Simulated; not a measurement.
# CoO: debugging inputs

This session on CoO sets out to alter the input in ways that users do by mistake, and trace each outcome to its cause.

Program: an electronic-structure code. Level of theory: DFT PBE, scalar-relativistic, plane waves, PAW. These are calculated values, not measurements.

1 further run of the same task is left out (set aside as unsound or not needed).

## (1) The system as given

It takes space group R3m (No. 160, trigonal). Conventional cell: a = 3.204 Å, b = 3.204 Å, c = 7.699 Å, α = 90.00°, β = 90.00°, γ = 120.00°. Co (site symmetry 3m) is surrounded by 4 O at 1.91 to 1.96 Å. O (site symmetry 3m) has 4 Co at 1.91 to 1.96 Å as nearest neighbours.

As a file:

```cif
data_structure
_symmetry_space_group_name_H-M 'R3m:H'
_symmetry_Int_Tables_number 160
_cell_length_a 3.2044
_cell_length_b 3.2044
_cell_length_c 7.6994
_cell_angle_alpha 90.000
_cell_angle_beta 90.000
_cell_angle_gamma 120.000
_cell_volume 68.47
loop_
_atom_site_label
_atom_site_type_symbol
_atom_site_symmetry_multiplicity
_atom_site_Wyckoff_symbol
_atom_site_fract_x
_atom_site_fract_y
_atom_site_fract_z
_atom_site_occupancy
Co1 Co 3 a 0.33333 0.66667 0.66564 1
O1 O 3 a 0.33333 0.66667 0.41769 1
```

The structure comes from the Materials Project (structure only); it is used as listed.

## (2) The base input

input.yaml reads:

```yaml
crystal:
  lattice:
    - [1.6022198417, 0.9250420569, 5.1329417806]
    - [-1.6022198417, 0.9250420569, 5.1329417806]
    - [0.0, -1.8500841138, 5.1329417806]
  atoms:
    - { symbol: Co, position: [0.99948773, 0.99948773, 0.99948773], spin: -2.27 }
    - { symbol: Co, position: [0.49949059, 0.49949059, 0.49949059], spin: 2.27 }
    - { symbol: O, position: [0.37549553, 0.37549553, 0.37549553], spin: -0.16 }
    - { symbol: O, position: [0.8755255, 0.8755255, 0.8755255], spin: 0.16 }
basis:
  ecutwfc: 420
kpoints:
  mp_grid: { grid: [12, 12, 12] }
hamiltonian:
  xc: pbe
scf:
  occupations: { method: gaussian, width: 0.01 }
output:
  forces: true
  stress: true
  eigenvalues: true
  populations: true
magnetization:
  spin_polarized: true
```

Its results, from an earlier run: -2846.2630 eV/atom at zero smearing, pressure -0.89 GPa, largest force 0.140 eV/Å, gap on the mesh 0.06 eV, site moments Co -2.07, Co +2.07, O -0.14, O +0.14 μB, in 13 SCF cycles and 52 s.


## (3) Trial 1: the input is changed

Changes to input.yaml since step 2:

```diff
@@ -11,3 +11,3 @@
 basis:
-  ecutwfc: 420
+  ecutwfc: 130
 kpoints:
@@ -18,2 +18,3 @@
   occupations: { method: gaussian, width: 0.01 }
+  max_iter: 82
 output:
```

On the command line:

```
$ dft run input.yaml --threads 1 --pin off --max-ram 2560MiB --backend cpu --events-out ev --progress --plain --runs-dir out
```

Standard output, shortened:

```text
Warning: basis.ecutwfc = 130 eV is below the records' recommended 420 eV, and the density's cutoff is lower with it unless basis.ecutrho_ratio is high enough to keep the records' density cutoff: compare with a run at a higher cutoff
Warning: RAYON_NUM_THREADS=1 ignored (pool sized by the plan → 1); use --threads N
[...]
Pseudopotentials: kind: paw
Pseudopotential: Co, paw, valence charge 17, recommended cutoff 420 eV (normal), Co.paw
Pseudopotential: O, paw, valence charge 6, recommended cutoff 420 eV (normal), O.paw
Functional definition: PBE
[...]
Crystal: 4 atoms, lattice volume = 45.646 Å³
Basis set: ecut = 130 eV, 141 PW (Γ), FFT grids on a1−a3, a2−a3, a3, exchange–correlation on 30×30×48 points (8 copies of the dense FFT grid, shifted against one another)
Bands: 31, of which v1, the nominal top of the filled ones, is band 23 counted from 1 (22 counted from 0)
Symmetry: 6 space group operations
Space group: R3m (ITA 160), of the structure as read, at distance tolerance 3.6e-5 Å
Magnetic group: BNS 160.65 (UNI 1295), of the structure as read, at distance tolerance 3.6e-5 Å
k-points: 189 of 1728 (time reversal used)
[...]
Starting moments: Σ|m| = 4.86 μB on 4 of 4 sites
Starting magnetic order: compensated ferrimagnet; no operation exchanges its spin sublattices
[...]
SCF iter   1: F=—  HF=-11082.009649 eV  |F-HF|=—  |Δ(HF+E_count)|=         —  Δρ=6.32e-1 (↑6.32e-1 ↓6.32e-1)  dr2=2.79e2  dr2_m=1.40e1  M=0.000 μB ∫|m|=1.127 μB  β_m=0.30  ethr=3.10e-3  ⟨swp⟩=4.0  Hψ=38097  notcnv=0
[...]
spin=Collinear: Kerker preconditioning applied to the charge; magnetization (m = ρ↑ − ρ↓) channel mixes plain (no charge-response kernel on spin).
[...]
SCF iter  22: F=-10917.897822 eV  HF=-10917.897822 eV  |F-HF|=4.29e-9  |Δ(HF+E_count)|=  7.17e-10  Δρ=1.28e-6 (↑1.28e-6 ↓8.54e-7)  dr2=4.80e-9  dr2_m=3.94e-11  M=-1.123 μB ∫|m|=1.144 μB  ethr=8.10e-12  ⟨swp⟩=5.3  Hψ=37039  notcnv=0
[...]
WARN: the starting moments were not kept: 1 of 4 ended reversed and 1 kept their direction, counting a site from 0.1 of the cell's largest site moment. The largest reversed, site 3 (counted from 0, in the order of the report's site_moments_mub), started with +0.16 μB and closes at -3.9e-1 [...]
SCF converged after 22 iterations
Magnetization: -1.1228 μB (22.4386 up, 23.5614 down)
Absolute magnetization: 1.1443 μB (∫|ρ↑−ρ↓|, with the PAW one-centre terms)
Spin contamination: 0.0416 ħ² per cell (⟨S²⟩ above its minimum at these occupations)
Per-site moments (μB) at R_I (Å): [(-0.024816933139550943, 0.7874100006093925), (-0.02476663339134609, 0.7876185372767301), (-0.38635967950901523, 0.7876185372767301), (-0.3862187332773649, 0.7874100006093925)]
Free energy (F): -10917.897822 eV
[...]
E sigma→0 (E₀):  -10917.897715 eV
Entropy (-TS):   -0.000213 eV (-0.053 meV/atom)
Fermi energy:    9.087908 eV
[...]
--- Forces (eV/Å), atoms counted from 1 ---
  atom   1  Co     0.00000000     0.00000000    -0.67714134
  atom   2  Co     0.00000000     0.00000000    -0.67690067
  atom   3  O     -0.00000000    -0.00000000     0.67386764
  atom   4  O      0.00000000    -0.00000000     0.69308237
[...]
--- Stress (GPa, compression-positive) ---
      -83.225594       0.000000       0.000000
        0.000000     -83.225594       0.000000
        0.000000       0.000000     -63.774175
  P = ⅓ Tr σ = -76.7418 GPa (-767.418 kbar)
--- Band table (eV; the first three rows and the last of 378) ---
[...]
--- Löwdin populations: 4 sites ---
  site symbol       q [e]    m [muB]
     0     Co     15.9693    -0.0063
     1     Co     15.9694    -0.0062
     2      O      6.4285    -0.5492
     3      O      6.4285    -0.5493
  spilling = 0.026178 (of n_electrons = 46.000000)
```

Wall time 30 s (1 thread of Intel Xeon Platinum 8488C (Sapphire Rapids), shared host); peak memory 0.49 GiB.

What went wrong: The run finishes without an error. The fault is a cutoff far under the potentials' need. The plane waves can't represent the pseudo-wavefunctions. It gives an energy at zero smearing 117 eV per atom above the sound run's, a pressure of -76.7 GPa against -0.9, a largest force of 0.69 eV/Å against 0.14, no gap against 0.06 eV and site moments O -0.39 (×2) μB against Co -2.07, Co +2.07, O -0.14. Remedy: the recommended cutoff.

## (4) Trial 2: the input is changed

input.yaml reads:

```yaml
crystal:
  lattice:
    - [1.6022198417, 0.9250420569, 5.1329417806]
    - [-1.6022198417, 0.9250420569, 5.1329417806]
    - [0.0, -1.8500841138, 5.1329417806]
  atoms:
    - { symbol: Co, position: [0.99948773, 0.99948773, 0.99948773], spin: -0.1 }
    - { symbol: Co, position: [0.49949059, 0.49949059, 0.49949059], spin: 0.1 }
    - { symbol: O, position: [0.37549553, 0.37549553, 0.37549553], spin: -0.1 }
    - { symbol: O, position: [0.8755255, 0.8755255, 0.8755255], spin: 0.1 }
basis:
  ecutwfc: 420
kpoints:
  mp_grid: { grid: [12, 12, 12] }
hamiltonian:
  xc: pbe
scf:
  occupations: { method: gaussian, width: 0.01 }
  lower_state_search: "off"
output:
  forces: true
  stress: true
  eigenvalues: true
  populations: true
magnetization:
  spin_polarized: true
```

On the command line:

```
$ dft run input.yaml --threads 1 --pin off --max-ram 2560MiB --backend cpu --events-out ev --progress --plain --runs-dir out
```

Standard output, shortened:

```text
Warning: RAYON_NUM_THREADS=1 ignored (pool sized by the plan → 1); use --threads N
[...]
Pseudopotentials: kind: paw
Pseudopotential: Co, paw, valence charge 17, recommended cutoff 420 eV (normal), Co.paw
Pseudopotential: O, paw, valence charge 6, recommended cutoff 420 eV (normal), O.paw
Functional definition: PBE
[...]
Crystal: 4 atoms, lattice volume = 45.646 Å³
Basis set: ecut = 420 eV, 911 PW (Γ), FFT grids on a1−a3, a2−a3, a3, exchange–correlation on 48×48×80 points (8 copies of the dense FFT grid, shifted against one another)
Bands: 28, of which v1, the nominal top of the filled ones, is band 23 counted from 1 (22 counted from 0)
Symmetry: 6 space group operations
Space group: R3m (ITA 160), of the structure as read, at distance tolerance 3.6e-5 Å
Magnetic group: BNS 160.65 (UNI 1295), of the structure as read, at distance tolerance 3.6e-5 Å
k-points: 189 of 1728 (time reversal used)
[...]
Free energy (F): -11385.051802 eV
[...]
E sigma→0 (E₀):  -11385.051802 eV
Fermi energy:    11.410832 eV
[...]
--- Forces (eV/Å), atoms counted from 1 ---
  atom   1  Co     0.00000000    -0.00000000    -0.13514485
  atom   2  Co     0.00000000    -0.00000000    -0.13844047
  atom   3  O      0.00000000     0.00000000     0.14039141
  atom   4  O      0.00000000     0.00000000     0.13310067
[...]
--- Stress (GPa, compression-positive) ---
       -0.160122       0.000000       0.000000
       -0.000000      -0.160122      -0.000000
        0.000000      -0.000000      -2.353505
  P = ⅓ Tr σ = -0.8912 GPa (-8.912 kbar)
--- Band table (eV; the first three rows and the last of 378) ---
[...]
--- Löwdin populations: 4 sites ---
  site symbol       q [e]    m [muB]
     0     Co     15.9586    -2.2238
     1     Co     15.9587     2.2240
     2      O      6.8913    -0.2089
     3      O      6.8913     0.2087
  spilling = 0.006524 (of n_electrons = 46.000000)
```

Run time: 84 s. Hardware: 1 thread of Intel Xeon Platinum 8488C (Sapphire Rapids), shared host; peak memory 0.64 GiB.

The change (starting moments far too small) does no harm here: energy and pressure stay within 1 meV/atom and 0.3 GPa of the sound run.

## (5) Trial 3: an altered input

Changes to input.yaml since step 2:

```diff
@@ -17,3 +17,3 @@
 scf:
-  occupations: { method: gaussian, width: 0.01 }
+  occupations: { method: fermi_dirac, width: 0.3 }
 output:
```

On the command line:

```
$ dft run input.yaml --threads 1 --pin off --max-ram 2560MiB --backend cpu --events-out ev --progress --plain --runs-dir out
```

Standard output:

```text
Warning: RAYON_NUM_THREADS=1 ignored (pool sized by the plan → 1); use --threads N
basis.fft_grid_basis auto: the FFT boxes are laid along the combinations [[1, 0, -1], [0, 1, -1], [0, 0, 1]] of the cell's own vectors, 3.204, 3.204 and 5.456 Å long. The dense box has 24×24×40 points. Along the cell's own vectors, as sized, it would have 40×40×40, 2.78 times as many. Of the 6 symmetry operations that the crystal satisfies within crystal.symmetry.tolerance (time reversal apart; of a slab, those that keep its plane) the dense box along the cell's own vectors carries 6, and the one as laid loses 4 of those. basis.fft_grid_basis: typed keeps the cell's own vectors: state it where this run's energies or levels are differenced outside the engine with another run's, or held beside a run that keeps those vectors.
band count auto-derived: 33 (N_el = 46.0; filled up to band 23; 31 by the electrons, moments and atoms)
Engine: dft, x86_64-unknown-linux-gnu
Pseudopotentials: kind: paw
Pseudopotential: Co, paw, valence charge 17, recommended cutoff 420 eV (normal), Co.paw
Pseudopotential: O, paw, valence charge 6, recommended cutoff 420 eV (normal), O.paw
Functional definition: PBE
  parameter kappa = 0.804
  parameter beta = 0.06672455060314922
  exchange = pbe_x(kappa = kappa, mu = beta*pi^2/3)
  correlation = pbe_c(beta = beta)
Crystal: 4 atoms, lattice volume = 45.646 Å³
Basis set: ecut = 420 eV, 911 PW (Γ), FFT grids on a1−a3, a2−a3, a3, exchange–correlation on 48×48×80 points (8 copies of the dense FFT grid, shifted against one another)
Bands: 33, of which v1, the nominal top of the filled ones, is band 23 counted from 1 (22 counted from 0)
Symmetry: 6 space group operations
Space group: R3m (ITA 160), of the structure as read, at distance tolerance 3.6e-5 Å
Magnetic group: BNS 160.65 (UNI 1295), of the structure as read, at distance tolerance 3.6e-5 Å
k-points: 189 of 1728 (time reversal used)
Non-local potential: Co, projectors of the file, l = 0: 3, l = 1: 2, l = 2: 3, l = 3: 1
Non-local potential: O, projectors of the file, l = 0: 2, l = 1: 2, l = 2: 1
PAW form: soft (Blöchl's): semilocal exchange-correlation on the pseudo side does not see the compensation charge
PAW one-centre angular grid: Co, 590 points (default); XC on 64 Gauss nodes
PAW one-centre angular grid: O, 110 points (default); XC on 64 Gauss nodes
Initial density: superposition of atomic densities (chi_scale 0.1, normalization cell, long waves kept (reshape's long-wave potential 0.00 eV rms))
Starting moments: Σ|m| = 4.86 μB on 4 of 4 sites
Starting magnetic order: compensated ferrimagnet; no operation exchanges its spin sublattices
Initial wavefunctions: pseudopotential atomic-orbital guess
Functional: x = pbe(κ = 0.804, μ = 0.2195149727645171), c = pbe(β = 0.06672455060314922)
SCF iter   1: F=—  HF=-11382.513798 eV  |F-HF|=—  |Δ(HF+E_count)|=         —  Δρ=1.10e-1 (↑1.10e-1 ↓1.10e-1)  dr2=1.50e1  dr2_m=6.93e-1  M=-0.000 μB ∫|m|=3.508 μB  β_m=0.30  ethr=3.10e-3  ⟨swp⟩=4.2  Hψ=44047  notcnv=0  defer=30
Mixer restart at iter 1: flushing history
preconditioner: auto → Kerker (q_TF=auto, 2.732 Å⁻¹)  [metal: Δε(μ)=0.002 eV  Ē_g=12.066 eV  σ=0.300 eV  W_gap=0.00  n_scr=16 (ndim 8)  ℏωp=30.1 eV  f_vac=0.000  D(μ)=4.81/eV (n_scr^D=60)]
spin=Collinear: Kerker preconditioning applied to the charge; magnetization (m = ρ↑ − ρ↓) channel mixes plain (no charge-response kernel on spin).
SCF iter   2: F=—  HF=-11382.878178 eV  |F-HF|=—  |Δ(HF+E_count)|=   3.64e-1  Δρ=4.39e-2 (↑4.39e-2 ↓4.39e-2)  dr2=2.82e0  dr2_m=1.59e-1  M=-0.000 μB ∫|m|=3.767 μB  β_m=0.39  ethr=3.10e-3  ⟨swp⟩=2.0  Hψ=27742  notcnv=0  defer=230
SCF iter   3: F=—  HF=-11384.175378 eV  |F-HF|=—  |Δ(HF+E_count)|=    1.30e0  Δρ=1.96e-2 (↑1.96e-2 ↓1.96e-2)  dr2=4.43e-1  dr2_m=2.89e-2  M=-0.000 μB ∫|m|=4.078 μB  β_m=0.56  ethr=3.10e-3  ⟨swp⟩=2.7  Hψ=21851  notcnv=0  defer=184
SCF iter   4: F=—  HF=-11385.120148 eV  |F-HF|=—  |Δ(HF+E_count)|=   9.45e-1  Δρ=2.01e-2 (↑2.01e-2 ↓2.01e-2)  dr2=2.48e-1  dr2_m=8.85e-2  M=0.000 μB ∫|m|=4.337 μB  β_m=0.78  ethr=9.63e-4  ⟨swp⟩=2.0  Hψ=20621  notcnv=0  defer=184
SCF iter   5: F=—  HF=-11385.500187 eV  |F-HF|=—  |Δ(HF+E_count)|=   3.80e-1  Δρ=6.43e-3 (↑6.43e-3 ↓6.30e-3)  dr2=3.78e-2  dr2_m=1.01e-2  M=-0.001 μB ∫|m|=4.577 μB  β_m=0.86  ethr=5.39e-4  ⟨swp⟩=2.0  Hψ=21687  notcnv=0  defer=196
SCF iter   6: F=—  HF=-11385.511423 eV  |F-HF|=—  |Δ(HF+E_count)|=   1.12e-2  Δρ=3.89e-3 (↑3.89e-3 ↓3.53e-3)  dr2=1.12e-2  dr2_m=1.61e-3  M=0.001 μB ∫|m|=4.621 μB  β_m=0.93  ethr=8.22e-5  ⟨swp⟩=2.0  Hψ=20729  notcnv=0  defer=196
SCF iter   7: F=—  HF=-11385.513930 eV  |F-HF|=—  |Δ(HF+E_count)|=   2.51e-3  Δρ=2.24e-3 (↑8.92e-4 ↓2.24e-3)  dr2=1.97e-3  dr2_m=4.89e-4  M=-0.006 μB ∫|m|=4.609 μB  β_m=0.94  ethr=2.43e-5  ⟨swp⟩=2.5  Hψ=19360  notcnv=0  defer=196
SCF iter   8: F=—  HF=-11385.514464 eV  |F-HF|=—  |Δ(HF+E_count)|=   5.34e-4  Δρ=1.52e-3 (↑1.52e-3 ↓1.01e-3)  dr2=1.51e-3  dr2_m=9.05e-5  M=0.005 μB ∫|m|=4.605 μB  β_m=0.80  ethr=4.28e-6  ⟨swp⟩=2.0  Hψ=20883  notcnv=0  defer=196
SCF iter   9: F=—  HF=-11385.514448 eV  |F-HF|=—  |Δ(HF+E_count)|=   1.64e-5  Δρ=2.87e-4 (↑2.00e-4 ↓2.87e-4)  dr2=7.24e-5  dr2_m=2.39e-6  M=0.001 μB ∫|m|=4.603 μB  β_m=0.86  ethr=3.27e-6  ⟨swp⟩=2.6  Hψ=19631  notcnv=0  defer=196
SCF iter  10: F=—  HF=-11385.514364 eV  |F-HF|=—  |Δ(HF+E_count)|=   8.38e-5  Δρ=1.41e-4 (↑1.41e-4 ↓1.23e-4)  dr2=2.02e-5  dr2_m=2.33e-7  M=0.000 μB ∫|m|=4.603 μB  β_m=0.79  ethr=1.57e-7  ⟨swp⟩=2.1  Hψ=20666  notcnv=0  defer=196
SCF iter  11: F=—  HF=-11385.514363 eV  |F-HF|=—  |Δ(HF+E_count)|=   1.33e-6  Δρ=2.69e-5 (↑2.69e-5 ↓2.44e-5)  dr2=6.02e-7  dr2_m=7.55e-8  M=-0.000 μB ∫|m|=4.603 μB  β_m=0.89  ethr=4.40e-8  ⟨swp⟩=2.6  Hψ=20409  notcnv=0  defer=196
SCF iter  12: F=—  HF=-11385.514363 eV  |F-HF|=—  |Δ(HF+E_count)|=   7.13e-7  Δρ=2.90e-5 (↑2.17e-5 ↓2.90e-5)  dr2=8.71e-7  dr2_m=4.93e-8  M=-0.000 μB ∫|m|=4.603 μB  β_m=0.89  ethr=1.31e-9  ⟨swp⟩=2.2  Hψ=18630  notcnv=0  defer=196
SCF iter  13: F=—  HF=-11385.514363 eV  |F-HF|=—  |Δ(HF+E_count)|=   2.58e-8  Δρ=9.69e-6 (↑9.69e-6 ↓7.40e-6)  dr2=4.19e-8  dr2_m=1.60e-8  M=-0.000 μB ∫|m|=4.603 μB  β_m=0.95  ethr=1.31e-9  ⟨swp⟩=2.4  Hψ=17690  notcnv=0  defer=196
SCF iter  14: F=—  HF=-11385.514363 eV  |F-HF|=—  |Δ(HF+E_count)|=   1.46e-8  Δρ=7.27e-6 (↑7.27e-6 ↓7.01e-6)  dr2=4.60e-8  dr2_m=7.39e-9  M=-0.000 μB ∫|m|=4.603 μB  β_m=0.97  ethr=9.10e-11  ⟨swp⟩=1.0  Hψ=12478  notcnv=0  defer=196
SCF iter  15: F=-11385.514363 eV  HF=-11385.514363 eV  |F-HF|=1.02e-8  |Δ(HF+E_count)|=   3.91e-9  Δρ=3.78e-6 (↑1.62e-6 ↓3.78e-6)  dr2=1.09e-8  dr2_m=6.11e-10  M=-0.000 μB ∫|m|=4.603 μB  ethr=9.10e-11  ⟨swp⟩=5.1  Hψ=42286  notcnv=0
SCF 1 converged in 15 iterations: F = -11385.514363 eV  dr2 = 1.09e-8
SCF converged after 15 iterations
Magnetization: -0.0001 μB (23.0000 up, 23.0000 down)
Absolute magnetization: 4.6028 μB (∫|ρ↑−ρ↓|, with the PAW one-centre terms)
Spin contamination: 1.7610 ħ² per cell (⟨S²⟩ above its minimum at these occupations)
Per-site moments (μB) at R_I (Å): [(-1.9511721504769661, 0.7874100006093925), (1.9515058882605187, 0.7876185372767301), (-0.12115802094423689, 0.7876185372767301), (0.12103754660007565, 0.7874100006093925)]
Free energy (F): -11385.514363 eV
Harris-Foulkes:  -11385.514363 eV  (|F-HF|=1.02e-8)
Internal energy: -11384.375053 eV  (E = F + TS)
E sigma→0 (E₀):  -11384.944708 eV
Entropy (-TS):   -1.139311 eV (-284.828 meV/atom)
Fermi energy:    11.383919 eV
--- Per-component energies (eV) ---
  E_band       = -734.941809
  E_kinetic    = 1238.441862
  E_local      = -7745.954400  (includes V_loc(G=0)·N_el)
  E_nonlocal   = 1024.050579
  E_hartree    = 3195.980300
  E_xc         = -457.519110
  E_vxc        = -587.912317  (∫ρ·V_xc dr)
  E_paw        = -3351.969668  (= ΣΔE_a)
  E_vpaw       = -1055.538754  (= ΣTr[D̂ρ^β])
  E_aug_tail   = 0.005213  (compensation charges beyond the density's cutoff)
  E_ewald      = -5287.409829
  E_smearing   = -1.139311  (= −TS)
  E_closure    = 0.000000  (closes the sum)
  Σ components = -11385.514363   (vs F -11385.514363, Δ=0.00e0)
--- Forces (eV/Å), atoms counted from 1 ---
  atom   1  Co     0.00000000    -0.00000000     0.07280393
  atom   2  Co    -0.00000000    -0.00000000     0.06928554
  atom   3  O      0.00000000     0.00000000    -0.06790548
  atom   4  O      0.00000000     0.00000000    -0.07418448
  max |Σ_I F_I| component: 4.89e-7 eV/Å
--- Stress (GPa, compression-positive) ---
       -2.124671       0.000000       0.000000
       -0.000000      -2.124671      -0.000000
        0.000000      -0.000000      -0.333317
  P = ⅓ Tr σ = -1.5276 GPa (-15.276 kbar)
--- Band table (eV; the first three rows and the last of 378) ---
  k-point 0 ↑: bands = ["-85.2589", "-82.7706", "-48.6568", "-48.4882", "-48.4882", "-46.1931", "-46.0722", "-46.0722", "-8.8294", "-8.1218", "4.2677", "5.2307", "5.2307", "5.3286", "6.0276", "6.0276", "9.1110", "9.1110", "9.5594", "10.3776", "10.3776", "11.1293", "11.1293", "11.4086", "12.9344", "13.1181", "13.1181", "16.9516", "18.6362", "24.7031", "24.7031", "25.3170", "25.3170"]
  k-point 1 ↑: bands = ["-85.2587", "-82.7705", "-48.6567", "-48.4892", "-48.4884", "-46.1930", "-46.0733", "-46.0725", "-8.7924", "-8.1074", "4.3336", "5.1402", "5.2558", "5.3473", "5.9315", "6.0426", "9.0849", "9.1039", "9.5087", "10.3461", "10.3477", "10.9828", "11.1235", "11.7333", "12.8713", "13.0645", "13.0722", "17.2172", "18.6607", "24.0523", "24.7498", "24.7944", "25.2785"]
  k-point 2 ↑: bands = ["-85.2586", "-82.7703", "-48.6564", "-48.4920", "-48.4891", "-46.1927", "-46.0766", "-46.0733", "-8.6890", "-8.0691", "4.5137", "4.9154", "5.3244", "5.3946", "5.7023", "6.0806", "8.9779", "9.0888", "9.3900", "10.2578", "10.2778", "10.7982", "11.0967", "12.2252", "12.8273", "12.9392", "12.9955", "17.8871", "18.7486", "22.8888", "23.7173", "24.8310", "25.2230"]
  k-point 188 ↓: bands = ["-85.2594", "-82.7701", "-48.6573", "-48.4886", "-48.4886", "-46.1926", "-46.0717", "-46.0717", "-8.5876", "-8.3768", "4.4360", "4.8095", "5.2770", "5.2770", "6.0225", "6.0225", "9.0111", "9.0111", "10.0407", "10.1588", "10.1588", "11.4385", "11.4385", "12.1368", "13.0772", "13.0772", "13.8419", "14.2279", "21.7092", "21.8907", "25.1401", "25.1401", "25.6123"]
--- Löwdin populations: 4 sites ---
  site symbol       q [e]    m [muB]
     0     Co     15.9675    -2.0934
     1     Co     15.9677     2.0935
     2      O      6.8752    -0.1688
     3      O      6.8752     0.1686
  spilling = 0.006835 (of n_electrons = 46.000000)
```

It took 62 s on 1 thread of Intel Xeon Platinum 8488C (Sapphire Rapids), shared host; peak memory 0.75 GiB.

What went wrong: The run finishes without an error. The fault is a smearing wider than the gap allows. The width is not small against the gap, so it moves electrons across it. It gives an energy at zero smearing 26.8 meV per atom above the sound run's, a pressure of -1.5 GPa against -0.9, a largest force of 0.07 eV/Å against 0.14, no gap against 0.06 eV and site moments Co -1.95, Co +1.95, O -0.12 μB against Co -2.07, Co +2.07, O -0.14. Remedy: a narrow smearing or fixed occupations.

## (6) Outcome

| quantity | value |
| --- | --- |
| trial 1 | a cutoff far under the potentials' need: converged, wrong result |
| trial 2 | starting moments far too small: converged, no harm here |
| trial 3 | a smearing wider than the gap allows: converged, wrong result |

What this shows: Of the 3 altered inputs in this session: 2 finished with a wrong result and 1 finished with little harm. Those that finish are the dangerous kind: their numbers look like results, and only the log's warnings or a comparison with a sound run give them away. 
